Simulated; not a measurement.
# BeGaH (singlet): from Hartree-Fock to the top rungs at distance Ga1–Be2 = 8.542 Å, cc-pVDZ

Aim: climb from Hartree-Fock through coupled cluster and multireference methods for BeGaH (singlet) at one geometry and basis, and see what each rung misses.

Method: cc-pVDZ, core rule «outside noble gas», up to 15 orbitals frozen; program: unnamed code, Gaussian basis.

Plan: UHF; CCSD(T) on RHF; CCSD(T) on UHF; BCCD(T) on RHF; CISD; CCSDT(Q) on RHF; CCSDT(Q) on UHF; CASSCF and MRCISD+Q, 2 electrons in 2 orbitals; CASSCF and NEVPT2, 2 electrons in 2 orbitals; Full CI; Full CI in the symmetry of the determinant.

31 further runs of the same task are left out: 10 for a known fault of the program, 16 that didn't finish, 5 set aside as unsound or not needed.

### 1 The geometry

The geometry derives from a PBE0/def2-TZVP stationary point (not a proven minimum). One bond is set to the value named and the two fragments are kept rigid. No spin-orbit coupling is included. The filled d shell of Ga may be among the frozen orbitals whatever the setting's name suggests; the logs give the count.

3 atoms, charge 0, spin multiplicity 1.

Atoms are counted from 1 here; the program's logs count them from 0.

Bond lengths: Be2–H3 1.359 Å.

In the tables R marks a restricted determinant and U an unrestricted one; 'pair' is the active space of 2 electrons in 2 orbitals; energies count from the table's Hartree-Fock row.

### 2 UHF

The input, in.yaml:

```yaml
crystal:
  periodic: [false, false, false]
  atoms:
    - {symbol: Ga, position_ang: [0.000000, 0.000000, 6.147790]}
    - {symbol: Be, position_ang: [0.000000, 0.000000, -2.394210]}
    - {symbol: H, position_ang: [0.000000, 0.000000, -3.753580]}
basis:
  gaussian: {orbitals: cc-pVDZ}
magnetization: {spin_polarized: true, initial_magnetization: 0}
hamiltonian: {xc: hf}
output: {orbitals: {seedname: orbitals}}
```

On the command line:

```sh
$ dft run in.yaml --threads 1 --pin off --events-out ev --progress --plain --max-ram 2393MiB
```

Standard output:

```text
Functional definition: HF
  name "HF"
  cite "Fock, Z. Phys. 61, 126 (1930) doi:10.1007/BF01340294"
  parent pbe
  exchange = exact_x
  correlation = 0
498 factors; integrals over basis functions are off by at most 9.2e-4 eV
mean field evaluation 1: about -52739.3663 eV, gradient 6.9e0 eV
mean field evaluation 2: about -52739.4259 eV, gradient 7.0e0 eV
mean field evaluation 4: about -52739.9670 eV, gradient 4.3e0 eV
mean field evaluation 8: about -52739.9667 eV, gradient 4.3e0 eV
mean field evaluation 16: about -52741.6550 eV, gradient 1.5e-5 eV
mean field evaluation 32: about -52744.9707 eV, gradient 4.6e-4 eV
mean field evaluation 64: about -52744.8192 eV, gradient 2.3e0 eV
mean field evaluation 96: about -52741.6550 eV, gradient 8.6e-5 eV
mean field evaluation 128: about -52744.8992 eV, gradient 2.2e0 eV
mean field evaluation 160: about -52743.9433 eV, gradient 6.2e0 eV
mean field evaluation 192: about -52742.2917 eV, gradient 7.7e-1 eV
mean field -52744.97356407 eV, -1938.3420266525 hartree, gradient 5.3e-6 eV, S^2 1.012065; 6 other end points of the search recorded, 0 dependent functions left out
reference -52744.97356407 eV, -1938.3420266525 hartree; 18, 18 occupied and 28, 28 virtual orbitals, 498 factors
Total energy: -52744.97356407 eV, -1938.3420266525 hartree
```

It took 2.2 s on 1 thread of Arm Neoverse V1, shared host.

From the report: ⟨S²⟩ of the determinant 1.012 (pure singlet: 0.00). The determinant is far from a pure spin state, so its energy mixes those of several spin states (harmless only where they are near-degenerate, as at dissociation).

The unrestricted solution breaks the spin symmetry, so the restricted determinant is unstable here.

### 3 CCSD(T) on RHF

in.yaml, as its differences from that of step 2:

```diff
@@ -8,4 +8,3 @@
   gaussian: {orbitals: cc-pVDZ}
-magnetization: {spin_polarized: true, initial_magnetization: 0}
-hamiltonian: {xc: hf}
-output: {orbitals: {seedname: orbitals}}
+magnetization: {spin_polarized: false}
+correlation: {method: ccsd_t, electrons: outside_noble_gas}
```

Same command.

Standard output, cut to the lines that bear on the results:

```text
Functional definition: HF
  name "HF"
  cite "Fock, Z. Phys. 61, 126 (1930) doi:10.1007/BF01340294"
  parent pbe
[...]
498 factors; integrals over basis functions are off by at most 9.2e-4 eV
[...]
mean field -52741.65497306 eV, -1938.2200706823 hartree, gradient 1.0e-5 eV, S^2 0.000000; 8 other end points of the search recorded, 0 dependent functions left out; unrestricted orbitals would lower it
[...]
determinant -52741.65497306 eV, -1938.2200706823 hartree, with singles and doubles -52746.13460325 eV, -1938.3846940552 hartree
determinant -52741.59053109 eV, -1938.2177024833 hartree, with singles and doubles -52746.10459232 eV, -1938.3835911740 hartree
determinant -52740.24241552 eV, -1938.1681601501 hartree, with no singles and doubles
determinant -52741.65497306 eV, -1938.2200706823 hartree, with singles and doubles -52746.83363592 eV, -1938.4103830320 hartree
determinant -52741.59053109 eV, -1938.2177024833 hartree, with singles and doubles -52746.83028435 eV, -1938.4102598641 hartree
unrestricted determinant -52744.97356407 eV, -1938.3420266525 hartree, S^2 1.0121
15 core orbitals not correlated: weight in the atoms' cores, before any rotation towards them, 1.000 or more for the frozen orbitals, at most 0.000 for the correlated occupied ones
reference -52741.65497306 eV, -1938.2200706823 hartree; 3, 3 occupied and 28, 28 virtual orbitals, 498 factors
second order -4.37912895 eV of doubles, -0.00000000 eV of singles
cycle   1  -3.02875258 eV  change    -1.0e0 eV  update   1.7e-1
[...]
cycle  22  -5.17866455 eV  change   -2.6e-6 eV  update   7.6e-7
perturbative correction -0.68666741 eV, -0.0252345620 hartree
WARN: these amplitudes may be one of several solutions (largest doubles amplitude 0.98, level shift 6.93 eV)
Total energy: -52747.52030503 eV, -1938.4356176563 hartree
```

Wall time 4.3 s (1 thread of Arm Neoverse V1, shared host).

From the report: correlation -5.8653 eV; T1 0.128; largest double amplitude 0.98. The report flags that the cluster equations may have other roots.

### 4 CCSD(T) on UHF

in.yaml, as its differences from that of step 3:

```diff
@@ -8,3 +8,3 @@
   gaussian: {orbitals: cc-pVDZ}
-magnetization: {spin_polarized: false}
+magnetization: {spin_polarized: true, initial_magnetization: 0}
 correlation: {method: ccsd_t, electrons: outside_noble_gas}
```

Same command.

Standard output, cut to the lines that bear on the results:

```text
Functional definition: HF
  name "HF"
  cite "Fock, Z. Phys. 61, 126 (1930) doi:10.1007/BF01340294"
  parent pbe
[...]
498 factors; integrals over basis functions are off by at most 9.2e-4 eV
[...]
mean field -52744.97356407 eV, -1938.3420266525 hartree, gradient 1.1e-6 eV, S^2 1.012065; 25 other end points of the search recorded, 0 dependent functions left out
determinant -52744.97356407 eV, -1938.3420266525 hartree, with singles and doubles -52747.19534137 eV, -1938.4236754622 hartree
determinant -52744.97071954 eV, -1938.3419221178 hartree, with singles and doubles -52747.19278777 eV, -1938.4235816191 hartree
determinant -52742.33663300 eV, -1938.2451212230 hartree, with singles and doubles -52744.63975602 eV, -1938.3297594330 hartree
determinant -52742.32596266 eV, -1938.2447290951 hartree, with singles and doubles -52744.62945292 eV, -1938.3293808010 hartree
[...]
determinant -52744.97356407 eV, -1938.3420266525 hartree, with singles and doubles -52747.19669720 eV, -1938.4237252881 hartree
determinant -52744.97071954 eV, -1938.3419221178 hartree, with singles and doubles -52747.19413554 eV, -1938.4236311488 hartree
determinant -52741.65497306 eV, -1938.2200706823 hartree, with singles and doubles -52746.13460298 eV, -1938.3846940455 hartree
determinant -52741.59053108 eV, -1938.2177024831 hartree, with singles and doubles -52746.10459306 eV, -1938.3835912010 hartree
15 core orbitals not correlated: weight in the atoms' cores, before any rotation towards them, 1.000 or more for the frozen orbitals, at most 0.000 for the correlated occupied ones
reference -52744.97356407 eV, -1938.3420266525 hartree; 3, 3 occupied and 28, 28 virtual orbitals, 498 factors
second order -1.53676088 eV of doubles, -0.00000000 eV of singles
cycle   1  -2.22313368 eV  change   -5.5e-7 eV  update   1.4e-6
perturbative correction -0.02430367 eV, -0.0008931433 hartree
Total energy: -52747.22100142 eV, -1938.4246184516 hartree
```

Wall time 13 s (1 thread of Arm Neoverse V1, shared host).

From the report: ⟨S²⟩ of the determinant 1.012 (pure singlet: 0.00); correlation -2.2474 eV; T1 0.013; largest double amplitude 0.10. The determinant is far from a pure spin state, so its energy mixes those of several spin states (harmless only where they are near-degenerate, as at dissociation).

### 5 BCCD(T) on RHF

in.yaml, as its differences from that of step 4:

```diff
@@ -8,3 +8,3 @@
   gaussian: {orbitals: cc-pVDZ}
-magnetization: {spin_polarized: true, initial_magnetization: 0}
-correlation: {method: ccsd_t, electrons: outside_noble_gas}
+magnetization: {spin_polarized: false}
+correlation: {method: bccd_t, electrons: outside_noble_gas}
```

Same command.

Standard output, cut to the lines that bear on the results:

```text
Functional definition: HF
  name "HF"
  cite "Fock, Z. Phys. 61, 126 (1930) doi:10.1007/BF01340294"
  parent pbe
[...]
498 factors; integrals over basis functions are off by at most 9.2e-4 eV
[...]
mean field -52741.65497306 eV, -1938.2200706823 hartree, gradient 1.0e-5 eV, S^2 0.000000; 8 other end points of the search recorded, 0 dependent functions left out; unrestricted orbitals would lower it
[...]
determinant -52741.65497306 eV, -1938.2200706823 hartree, with singles and doubles -52746.13460325 eV, -1938.3846940552 hartree
determinant -52741.59053109 eV, -1938.2177024833 hartree, with singles and doubles -52746.10459232 eV, -1938.3835911740 hartree
determinant -52740.24241552 eV, -1938.1681601501 hartree, with no singles and doubles
determinant -52741.65497306 eV, -1938.2200706823 hartree, with singles and doubles -52746.83363592 eV, -1938.4103830320 hartree
determinant -52741.59053109 eV, -1938.2177024833 hartree, with singles and doubles -52746.83028435 eV, -1938.4102598641 hartree
unrestricted determinant -52744.97356407 eV, -1938.3420266525 hartree, S^2 1.0121
15 core orbitals not correlated: weight in the atoms' cores, before any rotation towards them, 1.000 or more for the frozen orbitals, at most 0.000 for the correlated occupied ones
reference -52741.65497306 eV, -1938.2200706823 hartree; 3, 3 occupied and 28, 28 virtual orbitals, 498 factors
second order -4.37912895 eV of doubles, -0.00000000 eV of singles
cycle   1  -5.24495205 eV  change   -6.6e-2 eV  update   2.8e-1
[...]
cycle  16  -5.17985066 eV  change   -1.3e-6 eV  update   6.9e-7
perturbative correction -0.53120992 eV, -0.0195216046 hartree
WARN: these amplitudes may be one of several solutions (largest doubles amplitude 0.90, level shift 6.93 eV)
Total energy: -52747.36603364 eV, -1938.4299482876 hartree
```

Wall time 4.6 s (1 thread of Arm Neoverse V1, shared host).

From the report: correlation -5.7111 eV; largest double amplitude 0.90. The report flags that the cluster equations may have other roots.

### 6 CISD

in.yaml, as its differences from that of step 5:

```diff
@@ -8,3 +8,2 @@
   gaussian: {orbitals: cc-pVDZ}
-magnetization: {spin_polarized: false}
-correlation: {method: bccd_t, electrons: outside_noble_gas}
+correlation: {active_space: {ras: {orbitals: [3, 0, 28], electrons: 6, max_holes: 2, max_particles: 2}, fixed_orbitals: true}}
```

The command is unchanged.

Standard output:

```text
Functional definition: HF
  name "HF"
  cite "Fock, Z. Phys. 61, 126 (1930) doi:10.1007/BF01340294"
  parent pbe
  exchange = exact_x
  correlation = 0
498 factors; integrals over basis functions are off by at most 9.2e-4 eV
mean field evaluation 1: about -52739.3663 eV, gradient 9.7e0 eV
mean field evaluation 2: about -52739.4259 eV, gradient 9.9e0 eV
mean field evaluation 4: about -52739.9670 eV, gradient 6.0e0 eV
mean field evaluation 8: about -52739.9667 eV, gradient 6.0e0 eV
mean field evaluation 16: about -52741.6550 eV, gradient 3.4e-4 eV
mean field evaluation 32: about -52741.6392 eV, gradient 6.3e-1 eV
mean field evaluation 64: about -52741.6503 eV, gradient 4.7e-1 eV
mean field -52741.65497306 eV, -1938.2200706823 hartree, gradient 1.0e-5 eV, S^2 0.000000; 6 other end points of the search recorded, 0 dependent functions left out
reference -52741.65497306 eV, -1938.2200706823 hartree; 18, 18 occupied and 28, 28 virtual orbitals, 498 factors
state -52746.08842202 eV, -1938.3829969262 hartree
Total energy: -52746.08842202 eV, -1938.3829969262 hartree
```

It took 1.3 s on 1 thread of Arm Neoverse V1, shared host.

From the report: 2,941 determinants.

### 7 CCSDT(Q) on RHF

in.yaml, as its differences from that of step 6:

```diff
@@ -8,2 +8,3 @@
   gaussian: {orbitals: cc-pVDZ}
-correlation: {active_space: {ras: {orbitals: [3, 0, 28], electrons: 6, max_holes: 2, max_particles: 2}, fixed_orbitals: true}}
+magnetization: {spin_polarized: false}
+correlation: {method: ccsdt_q, electrons: outside_noble_gas}
```

Launched as before.

Standard output, cut to the lines that bear on the results:

```text
Functional definition: HF
  name "HF"
  cite "Fock, Z. Phys. 61, 126 (1930) doi:10.1007/BF01340294"
  parent pbe
[...]
806 factors; integrals over basis functions are off by at most 1.7e-7 eV
[...]
mean field -52741.65499490 eV, -1938.2200714847 hartree, gradient 9.9e-6 eV, S^2 0.000000; 8 other end points of the search recorded, 0 dependent functions left out; unrestricted orbitals would lower it
[...]
determinant -52741.65499490 eV, -1938.2200714847 hartree, with singles and doubles -52746.13464991 eV, -1938.3846957700 hartree
determinant -52741.59055356 eV, -1938.2177033092 hartree, with singles and doubles -52746.10464407 eV, -1938.3835930757 hartree
determinant -52740.24242607 eV, -1938.1681605379 hartree, with no singles and doubles
determinant -52741.65499490 eV, -1938.2200714847 hartree, with singles and doubles -52746.83369314 eV, -1938.4103851350 hartree
determinant -52741.59055356 eV, -1938.2177033092 hartree, with singles and doubles -52746.83033297 eV, -1938.4102616510 hartree
[...]
unrestricted determinant -52744.97361723 eV, -1938.3420286059 hartree, S^2 1.0121
15 core orbitals not correlated: weight in the atoms' cores, before any rotation towards them, 1.000 or more for the frozen orbitals, at most 0.000 for the correlated occupied ones
reference -52741.65499490 eV, -1938.2200714847 hartree; 3, 3 occupied and 28, 28 virtual orbitals, 806 factors
second order -4.37921039 eV of doubles, -0.00000000 eV of singles
cycle   1  -3.02877654 eV  change    -1.0e0 eV  update   1.7e-1
[...]
cycle  29  -5.56309351 eV  change   -1.1e-7 eV  update   3.9e-8
perturbative correction -0.01503570 eV, -0.0005525519 hartree
WARN: these amplitudes may be one of several solutions (largest doubles amplitude 1.08, level shift 6.93 eV)
Total energy: -52747.23312411 eV, -1938.4250639524 hartree
```

Wall time 8.5 s (1 thread of Arm Neoverse V1, shared host).

From the report: correlation -5.5781 eV; T1 0.131; largest double amplitude 1.08. The report flags that the cluster equations may have other roots.

(Continued in part 2 of 2.)
